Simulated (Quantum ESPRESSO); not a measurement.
# TeAs (Fm-3m) in Quantum ESPRESSO: further runs

One crystal, TeAs, is run at these levels: PBEsol, PBEsol+D3, PBEsol+D3(BJ), PBEsol+rVV10, PBEsol+D4; tasks: relaxation of cell and atoms.

Program: Quantum ESPRESSO 7.5. These are calculated values, not measurements. Logs are shortened: lines on timing, memory, paths and dates and some standing lists are left out, and cuts for length are marked.

## 1. Starting point

It takes space group Fm-3m (No. 225, cubic). Conventional cell: a = 5.935 Å, b = 5.935 Å, c = 5.935 Å, α = 90.00°, β = 90.00°, γ = 90.00°. Te (site symmetry m-3m) has 6 As at 2.97 Å as nearest neighbours. Around As (site symmetry m-3m) lie 6 Te at 2.97 Å.

The cell comes from a database or a generator and needn't be the stable form of this composition.

## 2. Relaxation of cell and atoms, PBEsol

The input, run.py:

```python
import numpy as np
from ase.calculators.espresso import Espresso, EspressoProfile
import spglib
from ase import Atoms
from ase.io import read

atoms = read('TeAs.cif')
cell, pos, num = spglib.standardize_cell((atoms.cell[:], atoms.get_scaled_positions(), atoms.numbers), to_primitive=True, symprec=1e-4)
atoms = Atoms(numbers=num, cell=cell, scaled_positions=pos, pbc=True)

input_data = {
    'control': {'calculation': 'scf', 'prefix': 'pwscf', 'outdir': './tmp', 'tprnfor': True, 'tstress': True, 'disk_io': 'low'},
    'system': {'ecutwfc': 45.0, 'ecutrho': 360.0, 'nbnd': 11, 'occupations': 'smearing', 'smearing': 'fd', 'degauss': 0.00367493},
    'electrons': {'conv_thr': 4e-10, 'electron_maxstep': 120, 'mixing_beta': 0.5},
}
pseudopotentials = {'Te': 'te_pbesol_v1.uspp.F.UPF', 'As': 'as_pbesol_v1.uspp.F.UPF'}
profile = EspressoProfile(command='mpirun -n 2 pw.x -nk 2', pseudo_dir='pseudo')
dft = Espresso(profile=profile, input_data=input_data, pseudopotentials=pseudopotentials, kpts=(8, 8, 8), koffset=(0, 0, 0))
atoms.calc = dft

from ase.optimize import BFGS
from ase.filters import FrechetCellFilter
done = BFGS(FrechetCellFilter(atoms), trajectory='opt.traj').run(fmax=0.02, steps=30)
print('converged', done)
print('cell (A)', np.round(atoms.cell.cellpar(), 5))
print(f'energy {atoms.get_potential_energy():.8f} eV')
print('forces (eV/A)')
print(np.round(atoms.get_forces(), 6))
print('stress (eV/A^3, Voigt)')
print(np.round(atoms.get_stress(), 8))
print(f'Fermi level {dft.get_fermi_level():.4f} eV')
```

The input, TeAs.cif:

```cif
data_TeAs
_cell_length_a 5.93533400
_cell_length_b 5.93533400
_cell_length_c 5.93533400
_cell_angle_alpha 90.00000000
_cell_angle_beta 90.00000000
_cell_angle_gamma 90.00000000
_space_group_name_H-M_alt 'Fm-3m'
_space_group_name_Hall '-F 4 2 3'
_space_group_IT_number 225
loop_
_space_group_symop_operation_xyz
'x,y,z'
'-x,-y,-z'
'-y,x,z'
'y,-x,-z'
'-x,-y,z'
'x,y,-z'
'y,-x,z'
'-y,x,-z'
'x,-y,-z'
'-x,y,z'
'-y,-x,-z'
'y,x,z'
'-x,y,-z'
'x,-y,z'
'y,x,-z'
'-y,-x,z'
'z,x,y'
'-z,-x,-y'
'z,-y,x'
'-z,y,-x'
'z,-x,-y'
'-z,x,y'
'z,y,-x'
'-z,-y,x'
'-z,x,-y'
'z,-x,y'
'-z,-y,-x'
'z,y,x'
'-z,-x,y'
'z,x,-y'
'-z,y,x'
'z,-y,-x'
'y,z,x'
'-y,-z,-x'
'x,z,-y'
'-x,-z,y'
'-y,z,-x'
'y,-z,x'
'-x,z,y'
'x,-z,-y'
'-y,-z,x'
'y,z,-x'
'-x,-z,-y'
'x,z,y'
'y,-z,-x'
'-y,z,x'
'x,-z,y'
'-x,z,-y'
'x,y+1/2,z+1/2'
'-x,-y+1/2,-z+1/2'
'-y,x+1/2,z+1/2'
[... 62 lines left out ...]
'-z+1/2,-x,-y+1/2'
'z+1/2,-y,x+1/2'
'-z+1/2,y,-x+1/2'
'z+1/2,-x,-y+1/2'
'-z+1/2,x,y+1/2'
'z+1/2,y,-x+1/2'
'-z+1/2,-y,x+1/2'
'-z+1/2,x,-y+1/2'
'z+1/2,-x,y+1/2'
'-z+1/2,-y,-x+1/2'
'z+1/2,y,x+1/2'
'-z+1/2,-x,y+1/2'
'z+1/2,x,-y+1/2'
'-z+1/2,y,x+1/2'
'z+1/2,-y,-x+1/2'
'y+1/2,z,x+1/2'
'-y+1/2,-z,-x+1/2'
'x+1/2,z,-y+1/2'
'-x+1/2,-z,y+1/2'
'-y+1/2,z,-x+1/2'
'y+1/2,-z,x+1/2'
'-x+1/2,z,y+1/2'
'x+1/2,-z,-y+1/2'
'-y+1/2,-z,x+1/2'
'y+1/2,z,-x+1/2'
'-x+1/2,-z,-y+1/2'
'x+1/2,z,y+1/2'
'y+1/2,-z,-x+1/2'
'-y+1/2,z,x+1/2'
'x+1/2,-z,y+1/2'
'-x+1/2,z,-y+1/2'
'x+1/2,y+1/2,z'
'-x+1/2,-y+1/2,-z'
'-y+1/2,x+1/2,z'
'y+1/2,-x+1/2,-z'
'-x+1/2,-y+1/2,z'
'x+1/2,y+1/2,-z'
'y+1/2,-x+1/2,z'
'-y+1/2,x+1/2,-z'
'x+1/2,-y+1/2,-z'
'-x+1/2,y+1/2,z'
'-y+1/2,-x+1/2,-z'
'y+1/2,x+1/2,z'
'-x+1/2,y+1/2,-z'
'x+1/2,-y+1/2,z'
'y+1/2,x+1/2,-z'
'-y+1/2,-x+1/2,z'
'z+1/2,x+1/2,y'
'-z+1/2,-x+1/2,-y'
'z+1/2,-y+1/2,x'
'-z+1/2,y+1/2,-x'
'z+1/2,-x+1/2,-y'
'-z+1/2,x+1/2,y'
'z+1/2,y+1/2,-x'
'-z+1/2,-y+1/2,x'
'-z+1/2,x+1/2,-y'
'z+1/2,-x+1/2,y'
'-z+1/2,-y+1/2,-x'
'z+1/2,y+1/2,x'
'-z+1/2,-x+1/2,y'
'z+1/2,x+1/2,-y'
'-z+1/2,y+1/2,x'
'z+1/2,-y+1/2,-x'
'y+1/2,z+1/2,x'
'-y+1/2,-z+1/2,-x'
'x+1/2,z+1/2,-y'
'-x+1/2,-z+1/2,y'
'-y+1/2,z+1/2,-x'
'y+1/2,-z+1/2,x'
'-x+1/2,z+1/2,y'
'x+1/2,-z+1/2,-y'
'-y+1/2,-z+1/2,x'
'y+1/2,z+1/2,-x'
'-x+1/2,-z+1/2,-y'
'x+1/2,z+1/2,y'
'y+1/2,-z+1/2,-x'
'-y+1/2,z+1/2,x'
'x+1/2,-z+1/2,y'
'-x+1/2,z+1/2,-y'
loop_
_atom_site_label
_atom_site_type_symbol
_atom_site_symmetry_multiplicity
_atom_site_Wyckoff_symbol
_atom_site_fract_x
_atom_site_fract_y
_atom_site_fract_z
_atom_site_occupancy
Te1 Te 4 b 0.5000000000 0.0000000000 0.0000000000 1
As1 As 4 a 0.0000000000 0.0000000000 0.0000000000 1
```

Potentials or basis: GBRV 1.5 PBEsol.

Started as:

```
OMP_NUM_THREADS=1 python run.py
```

The log of the run:

```text
Step          Energy          fmax
BFGS:    0     -903.520220        0.455301
BFGS:    1     -903.528093        0.354041
BFGS:    2     -903.539582        0.019522
converged True
cell (A) [ 4.13599  4.13599  4.13599 60.      60.      60.     ]
energy -903.53958208 eV
forces (eV/A)
[[-0. -0.  0.]
 [ 0.  0.  0.]]
stress (eV/A^3, Voigt)
[-0.00078043 -0.00078043 -0.00078043 -0.         -0.          0.        ]
Fermi level 7.7339 eV
```

espresso.pwi:

```text
&CONTROL
   calculation      = 'scf'
   tstress          = .true.
   tprnfor          = .true.
   outdir           = './tmp'
   prefix           = 'pwscf'
   disk_io          = 'low'
   pseudo_dir       = 'pseudo'
/
&SYSTEM
   nbnd             = 11
   ecutwfc          = 45.0
   ecutrho          = 360.0
   occupations      = 'smearing'
   degauss          = 0.00367493
   smearing         = 'fd'
   ntyp             = 2
   nat              = 2
   ibrav            = 0
/
&ELECTRONS
   electron_maxstep = 120
   conv_thr         = 4e-10
   mixing_beta      = 0.5
/
&IONS
/
&CELL
/
&FCP
/
&RISM
/
ATOMIC_SPECIES
Te 127.6 te_pbesol_v1.uspp.F.UPF
As 74.921595 as_pbesol_v1.uspp.F.UPF

K_POINTS automatic
8 8 8  0 0 0

CELL_PARAMETERS angstrom
0.00000000000000 2.92458711338280 2.92458711338280
2.92458711338280 -0.00000000000000 2.92458711338280
2.92458711338280 2.92458711338280 -0.00000000000000

ATOMIC_POSITIONS angstrom
Te 2.9245871134 2.9245871134 2.9245871134  
As 0.0000000000 0.0000000000 0.0000000000
```

espresso.pwo:

```text
This program is part of the open-source Quantum ESPRESSO suite
     for quantum simulation of materials; please cite
         "P. Giannozzi et al., J. Phys.:Condens. Matter 21 395502 (2009);
         "P. Giannozzi et al., J. Phys.:Condens. Matter 29 465901 (2017);
         "P. Giannozzi et al., J. Chem. Phys. 152 154105 (2020);
     in publications or presentations arising from this work. More details at

Warning: card &CELL ignored
Warning: card &FCP ignored
Warning: card &RISM ignored

     Message from routine setup:
     using ibrav=0 with symmetry is DISCOURAGED, use correct ibrav instead

     K-points division:     npool     =       2
     Subspace diagonalization in iterative solution of the eigenvalue problem:
     a serial algorithm will be used

     G-vector sticks info
     --------------------
     sticks:   dense  smooth     PW     G-vecs:    dense   smooth      PW
     Sum        1519     757    235                38949    13803    2277

     Using Slab Decomposition

     bravais-lattice index     =            0
     lattice parameter (alat)  =       7.8159  a.u.
     unit-cell volume          =     337.6139 (a.u.)^3
     number of atoms/cell      =            2
     number of atomic types    =            2
     number of electrons       =        11.00
     number of Kohn-Sham states=           11
     kinetic-energy cutoff     =      45.0000  Ry
     charge density cutoff     =     360.0000  Ry
     scf convergence threshold =      4.0E-10
     mixing beta               =       0.5000
     number of iterations used =            8  plain     mixing
     Exchange-correlation= SLA  PW   PSX  PSC
                           (   1   4  10   8   0   0   0)

     celldm(1)=   7.815890  celldm(2)=   0.000000  celldm(3)=   0.000000
     celldm(4)=   0.000000  celldm(5)=   0.000000  celldm(6)=   0.000000

     crystal axes: (cart. coord. in units of alat)
               a(1) = (   0.000000   0.707107   0.707107 )
               a(2) = (   0.707107  -0.000000   0.707107 )
               a(3) = (   0.707107   0.707107  -0.000000 )

     reciprocal axes: (cart. coord. in units 2 pi/alat)
               b(1) = ( -0.707107  0.707107  0.707107 )
               b(2) = (  0.707107 -0.707107  0.707107 )
               b(3) = (  0.707107  0.707107 -0.707107 )

     PseudoPot. # 1 for Te read from file:
     te_pbesol_v1.uspp.F.UPF
     Pseudo is Ultrasoft + core correction, Zval =  6.0
     Generated by new atomic code, or converted to UPF format
     Using radial grid of  891 points,  5 beta functions with:
                l(1) =   0
                l(2) =   0
                l(3) =   1
                l(4) =   1
                l(5) =   2
     Q(r) pseudized with  6 coefficients,  rinner =    1.800   1.800   1.800
                                                       1.800   1.800

     PseudoPot. # 2 for As read from file:
     as_pbesol_v1.uspp.F.UPF
     Pseudo is Ultrasoft + core correction, Zval =  5.0
     Generated by new atomic code, or converted to UPF format
     Using radial grid of  875 points,  6 beta functions with:
                l(1) =   0
                l(2) =   0
                l(3) =   1
                l(4) =   1
                l(5) =   2
                l(6) =   2
     Q(r) pseudized with  8 coefficients,  rinner =    1.300   1.300   1.300
                                                       1.300   1.300

     atomic species   valence    mass     pseudopotential
     Te                6.00   127.60000     Te( 1.00)
     As                5.00    74.92159     As( 1.00)

     48 Sym. Ops., with inversion, found

   Cartesian axes

     site n.     atom                  positions (alat units)
         1        Te     tau(   1) = (   0.7071068   0.7071068   0.7071068  )
         2        As     tau(   2) = (   0.0000000   0.0000000   0.0000000  )

     number of k points=    29  Fermi-Dirac smearing, width (Ry)=  0.0037
                       cart. coord. in units 2pi/alat
        k(    1) = (   0.0000000   0.0000000   0.0000000), wk =   0.0039062
        k(    2) = (   0.0883883   0.0883883  -0.0883883), wk =   0.0312500
        k(    3) = (   0.1767767   0.1767767  -0.1767767), wk =   0.0312500
        k(    4) = (   0.2651650   0.2651650  -0.2651650), wk =   0.0312500
        k(    5) = (  -0.3535534  -0.3535534   0.3535534), wk =   0.0156250
        k(    6) = (   0.1767767   0.0000000   0.0000000), wk =   0.0234375
[... 21 lines left out ...]
        k(   28) = (  -0.7071068   0.1767767  -0.0000000), wk =   0.0468750
        k(   29) = (  -0.7071068   0.3535534   0.0000000), wk =   0.0234375

     Dense  grid:    38949 G-vectors     FFT dimensions: (  48,  48,  48)

     Smooth grid:    13803 G-vectors     FFT dimensions: (  36,  36,  36)

     Initial potential from superposition of free atoms

     starting charge      10.9996, renormalised to      11.0000
     Starting wfcs are    8 randomized atomic wfcs +    3 random wfcs

     Self-consistent Calculation

     iteration #  1     ecut=    45.00 Ry     beta= 0.50
     Davidson diagonalization with overlap
     ethr =  1.00E-02,  avg # of iterations =  7.5

     Threshold (ethr) on eigenvalues was too large:
     Diagonalizing with lowered threshold

     Davidson diagonalization with overlap
     ethr =  8.20E-05,  avg # of iterations =  5.5

     total energy              =     -66.40699402 Ry
     estimated scf accuracy    <       0.00902307 Ry
[... 50 lines left out ...]
     iteration #  9     ecut=    45.00 Ry     beta= 0.50
     Davidson diagonalization with overlap
     ethr =  3.50E-11,  avg # of iterations =  2.4

     End of self-consistent calculation

          k = 0.0000 0.0000 0.0000 (  1759 PWs)   bands (ev):

    -6.7845   0.9588   5.1527   5.1527   5.1527  10.3121  10.3121  10.3121
    12.5871  12.5871  12.5871
[... 93 lines left out ...]
    -3.9424  -2.8965   1.4591   3.7382   3.9570  10.0223  10.5477  11.6596
    13.2059  16.1817  17.3960

          k =-0.7071 0.0000 0.0000 (  1724 PWs)   bands (ev):

    -4.3667  -1.7520   1.0078   3.1732   3.1732   9.6432  12.1554  12.1554
    13.8690  17.2049  19.4382

          k = 0.3536 0.1768 0.0000 (  1713 PWs)   bands (ev):
[... 26 lines left out ...]
    -4.0681  -3.0462   2.0903   2.9914   6.3587   7.2036  10.9099  12.5320
    13.3439  14.0905  17.6021

          k =-0.7071 0.1768-0.0000 (  1714 PWs)   bands (ev):

    -4.1415  -2.3455   1.2338   2.7076   4.3236  10.0570  10.6510  12.3552
    13.5416  16.4249  18.2650

          k =-0.7071 0.3536 0.0000 (  1744 PWs)   bands (ev):

    -3.6999  -3.0779   1.8671   1.8671   6.6608   7.1676  12.8585  12.8585
    13.1498  13.1498  18.9680

     the Fermi energy is     7.7339 ev

!    total energy              =     -66.40894021 Ry
     estimated scf accuracy    <          6.1E-11 Ry
     smearing contrib. (-TS)   =      -0.00067218 Ry
     internal energy E=F+TS    =     -66.40826804 Ry

     The total energy is F=E-TS. E is the sum of the following terms:
     one-electron contribution =       9.12396856 Ry
     hartree contribution      =       1.27461479 Ry
     xc contribution           =     -45.58907988 Ry
     ewald contribution        =     -31.21777151 Ry

     convergence has been achieved in   9 iterations

     Forces acting on atoms (cartesian axes, Ry/au):

     atom    1 type  1   force =    -0.00000000   -0.00000000    0.00000000
     atom    2 type  2   force =     0.00000000    0.00000000    0.00000000

     Total force =     0.000000     Total SCF correction =     0.000000

     Computing stress (Cartesian axis) and pressure

          total   stress  (Ry/bohr**3)                   (kbar)     P=        1.25
   0.00000850  -0.00000000   0.00000000            1.25       -0.00        0.00
  -0.00000000   0.00000850   0.00000000           -0.00        1.25        0.00
   0.00000000   0.00000000   0.00000850            0.00        0.00        1.25

=------------------------------------------------------------------------------=
   JOB DONE.
=------------------------------------------------------------------------------=
```

Run time: 31 s. Hardware: 2 MPI ranks of Arm Neoverse V1, shared host; peak memory 0.3 GiB.

What came out:

| Quantity | Value |
| --- | --- |
| Free energy | -903.5397 eV |
| Relaxed volume | 25.01 Å³/atom |
| Relaxed cell | a = 4.136 Å, b = 4.136 Å, c = 4.136 Å, α = 60.00°, β = 60.00°, γ = 60.00° |
| Space group after relaxing (to 0.05 Å) | Fm-3m (No. 225) |
| Energy gained by relaxing | 9.7 meV/atom |
| Ionic steps | 3 |
| Pressure after relaxing | 0.1 GPa |
| Band gap on the k mesh | none (metal or under the smearing width) |

Step by step:
```tsv
step	energy change (eV)	largest force (eV/Å)	pressure (GPa)	volume (Å³)
1	0.0000	0.0000	-2.79	52.27
2	-0.0079	0.0000	-2.19	51.77
3	-0.0194	0.0000	0.12	50.03
```

Final structure:
```yaml
crystal:
  lattice:
    - [0.00000, 2.92459, 2.92459]
    - [2.92459, 0.00000, 2.92459]
    - [2.92459, 2.92459, 0.00000]
  atoms:
    - { symbol: Te, position: [0.50000, 0.50000, 0.50000] }
    - { symbol: As, position: [0.00000, 0.00000, 0.00000] }
```

## 3. Relaxation of cell and atoms, PBEsol+D3

run.py: that of step 2 with these lines changed.

```diff
@@ -12,3 +12,3 @@
     'control': {'calculation': 'scf', 'prefix': 'pwscf', 'outdir': './tmp', 'tprnfor': True, 'tstress': True, 'disk_io': 'low'},
-    'system': {'ecutwfc': 45.0, 'ecutrho': 360.0, 'nbnd': 11, 'occupations': 'smearing', 'smearing': 'fd', 'degauss': 0.00367493},
+    'system': {'ecutwfc': 45.0, 'ecutrho': 360.0, 'nbnd': 11, 'occupations': 'smearing', 'smearing': 'fd', 'degauss': 0.00367493, 'vdw_corr': 'grimme-d3', 'dftd3_version': 3},
     'electrons': {'conv_thr': 4e-10, 'electron_maxstep': 120, 'mixing_beta': 0.5},
```

TeAs.cif is that of step 2.

Potentials or basis: GBRV 1.5 PBEsol.

Started as:

```
OMP_NUM_THREADS=1 python run.py
```

Run time: 42 s. Hardware: 2 MPI ranks of Arm Neoverse V1, shared host; peak memory 0.32 GiB.

The run converged. Its results:

```yaml
Free_energy: -903.9448 eV
Relaxed_volume: 24.78 Å³/atom
Relaxed_cell: a = 4.123 Å, b = 4.123 Å, c = 4.123 Å, α = 60.00°, β = 60.00°, γ = 60.00°
Space_group_after_relaxing_to_0.05_Å: Fm-3m (No. 225)
Energy_gained_by_relaxing: 16.0 meV/atom
Ionic_steps: 4
Pressure_after_relaxing: 0.0 GPa
Band_gap_on_the_k_mesh: none (metal or under the smearing width)
```

Step by step:
| step | energy change (eV) | largest force (eV/Å) | pressure (GPa) | volume (Å³) |
| --- | --- | --- | --- | --- |
| 1 | 0.0000 | 0.0000 | -3.62 | 52.27 |
| 2 | -0.0132 | 0.0000 | -2.84 | 51.62 |
| 3 | -0.0319 | 0.0000 | 0.20 | 49.43 |
| 4 | -0.0320 | 0.0000 | -0.01 | 49.56 |

Final structure:
```
Te As
1.0
     0.00000    2.91542    2.91542
     2.91542    0.00000    2.91542
     2.91542    2.91542    0.00000
Te As
1 1
Direct
  0.50000 0.50000 0.50000
  0.00000 0.00000 0.00000
```

Levels at points of the mesh, in eV from the Fermi level:
```csv
k point,band 1,band 2,band 3,band 4,band 5,band 6,band 7,band 8,band 9,band 10
"(0.00, 0.00, 0.00)",-14.60,-6.73,-2.61,-2.61,-2.61,2.60,2.60,2.60,4.83,4.83
"(0.00, 0.00, -0.50)",-12.07,-11.50,-1.73,-1.73,-1.32,-1.32,-1.19,-0.50,8.61,9.22
"(0.00, -0.50, -0.50)",-12.15,-9.49,-6.80,-4.61,-4.61,1.86,4.47,4.47,6.22,9.49
```

Caveat: pairwise dispersion overbinds metals, which lowers pressure and volume.

(Part 1 of 2 ends here.)
